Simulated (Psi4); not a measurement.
# BHLYP/def2-SVP run of CBrF3 (bromofluoroform)

Aim: the vertical singlet–triplet gap of CBrF3 (bromofluoroform) at BHLYP/def2-SVP, from 2 runs. 

Program for the calculation: Psi4 1.11.

3 further runs of the same task are left out: 3 that didn't finish.

**Measured values to compare with.**

From NIST CCCBDB, for the gas: dipole moment 0.64 D.

The runs below are set against these values where they give the same quantity.

## (1) The structure to begin with

CBrF3 has 5 atoms, charge 0, and is taken as a singlet. As SMILES, `FC(F)(F)Br`. Geometry: relaxed at PBE0-D4/def2-TZVP.

Bond lengths: F1–C2 1.321 Å, C2–F3 1.321 Å, C2–F4 1.321 Å, C2–Br5 1.931 Å. Angles: F1–C2–F3 108.8°, F1–C2–F4 108.8°, F1–C2–Br5 110.1°, F3–C2–F4 108.8°, F3–C2–Br5 110.1°, F4–C2–Br5 110.1°.

## (2) Energy and gradient at BHLYP/def2-SVP

Input file input.inp:

```
memory 2.2 GB

molecule molecule1 {
  F      0.037000     0.053990     1.362470
  C      0.040800    -0.093400     0.049910
  F     -0.703820    -1.138350    -0.263400
  F      1.279480    -0.318030    -0.349770
  Br    -0.653460     1.495800    -0.799190
  symmetry c1
}

set puream true
set e_convergence 1e-09
set d_convergence 1e-08
set scf_type pk
set dft_radial_points 99
set dft_spherical_points 590

energy_value, wavefunction = gradient('bhhlyp/def2-SVP', return_wfn=True)
oeprop(wavefunction, 'WIBERG_LOWDIN_INDICES', 'LOWDIN_CHARGES', 'QUADRUPOLE', title='BHHLYP')
```

On the command line:

```bash
psi4 -i input.inp -o input.out -n 1
```

input.out:

```text
[...]
  Running in c1 symmetry.
[...]
  Nuclear repulsion =  368.321308079113521
[...]
  Multiplicity = 1
[...]
  Nalpha       = 34
  Nbeta        = 34
[...]
    Number of basis functions: 88
[...]
   @RKS iter   1: -2910.71790036003449   -1.36747e+00   1.52744e-02 ADIIS/DIIS
[...]
   @RKS iter  10: -2911.06832539688321   -3.04681e-11   9.81143e-09 DIIS
[...]
    Orbital Energies [Eh]
    ---------------------
    Doubly Occupied:
       1A   -485.572492     2A    -63.523262     3A    -57.180458
       4A    -57.177246     5A    -57.177246     6A    -25.375109
       7A    -25.375051     8A    -25.375051     9A    -10.916274
      10A     -9.165185    11A     -6.917497    12A     -6.904530
      13A     -6.904530    14A     -2.891494    15A     -2.887171
      16A     -2.887171    17A     -2.875798    18A     -2.875798
      19A     -1.506112    20A     -1.406251    21A     -1.406250
      22A     -0.944086    23A     -0.814498    24A     -0.727794
      25A     -0.727794    26A     -0.685301    27A     -0.600331
      28A     -0.600330    29A     -0.562144    30A     -0.562143
      31A     -0.538316    32A     -0.470279    33A     -0.380282
      34A     -0.380282
[...]
  @RKS Final Energy: -2911.06832539688321
   => Energetics <=
    Nuclear Repulsion Energy =            368.3213080791135212
    One-Electron Energy =               -4783.6769729649886358
    Two-Electron Energy =                1569.8566558660209012
    DFT Exchange-Correlation Energy =     -65.5693163770292102
    Empirical Dispersion Energy =           0.0000000000000000
    VV10 Nonlocal Energy =                  0.0000000000000000
    Total Energy =                      -2911.0683253968832105
[...]
  -Total Gradient:
     Atom            X                  Y                   Z
    ------   -----------------  -----------------  -----------------
       1       -0.000335673283     0.002162911438     0.012715484954
       2       -0.002040855572     0.004672662203    -0.002497498600
       3       -0.007728061335    -0.009734374760    -0.003500911760
       4        0.012042506985    -0.001553941702    -0.004359961243
       5       -0.001936595963     0.004437239130    -0.002371305499
[...]
 Multipole Moments:
 ------------------------------------------------------------------------------------
     Multipole            Electronic (a.u.)      Nuclear  (a.u.)        Total (a.u.)
 ------------------------------------------------------------------------------------
 L = 1.  Multiply by 2.5417464519 to convert [e a0] to [Debye]
 Dipole X            :         -2.0072533            1.9269298           -0.0803236
 Dipole Y            :          4.5946924           -4.4108287            0.1838637
 Dipole Z            :         -2.4549141            2.3566745           -0.0982396
 Magnitude           :                                                    0.2234027
 L = 2.  Multiply by 1.3450342976 to convert [e a0^2] to [Debye ang]
 Quadrupole XX       :       -135.5137685          106.6622348          -28.8515338
 Quadrupole XY       :         73.9571079          -74.4369063           -0.4797984
[...]
```

Run time: 10 s. Hardware: 1 thread of Intel Xeon 6975P-C (Granite Rapids), shared host; peak memory 0.86 GiB.

## (3) The triplet, same level

Input file cbrf3.xyz:

```xyz
5
CBrF3
F      0.037000     0.053990     1.362470
C      0.040800    -0.093400     0.049910
F     -0.703820    -1.138350    -0.263400
F      1.279480    -0.318030    -0.349770
Br    -0.653460     1.495800    -0.799190
```

Input file run.py:

```python
import psi4

psi4.set_memory('2200 MB')
psi4.set_num_threads(1)
psi4.set_output_file('output.dat', False)

with open('cbrf3.xyz') as f:
    atoms = ''.join(f.readlines()[2:])
molecule = psi4.geometry('0 3\n' + atoms + 'symmetry c1')

psi4.set_options({
    'reference': 'uks',
    'puream': True,
    'e_convergence': 1e-09,
    'd_convergence': 1e-08,
    'scf_type': 'pk',
    'dft_radial_points': 99,
    'dft_spherical_points': 590,
    'maxiter': 100,
})

result = psi4.gradient("bhhlyp/def2-SVP", molecule=molecule)
print('gradient / Eh bohr^-1')
print(result.np.round(6))
```

On the command line:

```bash
python run.py
```

output.dat (excerpt; [...] marks lines left out):

```text
[...]
  Running in c1 symmetry.
[...]
  Nuclear repulsion =  368.321308079113521
[...]
  Multiplicity = 3
[...]
  Nalpha       = 35
  Nbeta        = 33
[...]
    Number of basis functions: 88
[...]
   @UKS iter   1: -2910.60143099627294   -1.25100e+00   1.40934e-02 ADIIS/DIIS
[...]
   @UKS iter  15: -2910.84905461698054   -1.27329e-11   3.54368e-09 DIIS
[...]
   @S^2 Observed:                2.006148448E+00
[...]
  @UKS Final Energy: -2910.84905461698054
   => Energetics <=
    Nuclear Repulsion Energy =            368.3213080791135212
    One-Electron Energy =               -4783.4028708839596220
    Two-Electron Energy =                1569.8503983466957834
    DFT Exchange-Correlation Energy =     -65.6178901588303631
    Empirical Dispersion Energy =           0.0000000000000000
    VV10 Nonlocal Energy =                  0.0000000000000000
    Total Energy =                      -2910.8490546169805384
[...]
 Multipole Moments:
 ------------------------------------------------------------------------------------
     Multipole            Electronic (a.u.)      Nuclear  (a.u.)        Total (a.u.)
 ------------------------------------------------------------------------------------
 L = 1.  Multiply by 2.5417464519 to convert [e a0] to [Debye]
 Dipole X            :         -2.1939837            1.9269298           -0.2670540
 Dipole Y            :          5.0349227           -4.4108287            0.6240940
 Dipole Z            :         -2.6905830            2.3566745           -0.3339085
 Magnitude           :                                                    0.7565092
[...]
  -Total Gradient:
     Atom            X                  Y                   Z
    ------   -----------------  -----------------  -----------------
       1       -0.000214621125     0.003203296352    -0.010378945510
       2       -0.052168990710     0.125732071825    -0.067461552532
       3        0.002752276204     0.011072159377    -0.001676313375
       4       -0.009286292417     0.001990650283     0.003331232900
       5        0.058918992518    -0.142013885884     0.076171162468
[...]
```

On the terminal:

```text
gradient / Eh bohr^-1
[[-0.000215  0.003203 -0.010379]
 [-0.052169  0.125732 -0.067462]
 [ 0.002752  0.011072 -0.001676]
 [-0.009286  0.001991  0.003331]
 [ 0.058919 -0.142014  0.076171]]
```

Wall time 17 s (1 thread of Intel Xeon 6975P-C (Granite Rapids), shared host); peak memory 0.86 GiB.

## (4) Outcome

Level: BHLYP/def2-SVP.

```
                                        quantity           value
                           singlet: total energy  -2911.06833 Eh
                          singlet: dipole moment          0.57 D
                            singlet: HOMO energy       -10.35 eV
                            singlet: LUMO energy         0.58 eV
                          singlet: HOMO–LUMO gap        10.93 eV
               singlet: largest force on an atom      0.664 eV/Å
                           triplet: total energy  -2910.84905 Eh
                          triplet: dipole moment          1.92 D
     triplet: HOMO energy (highest over α and β)        -4.56 eV
                                   triplet: ⟨S²⟩           2.006
               triplet: largest force on an atom      8.823 eV/Å
vertical energy of the triplet above the singlet        5.967 eV
```

At this shape the triplet lies 5.97 eV (138 kcal/mol) above the singlet. The largest force (singlet) is 0.66 eV/Å: the shape isn't a stationary point for this species at this level. At BHLYP/def2-SVP: Experiment gives 0.64 D for the dipole moment (NIST CCCBDB), so the computed value is 0.07 D (11 %) too low.
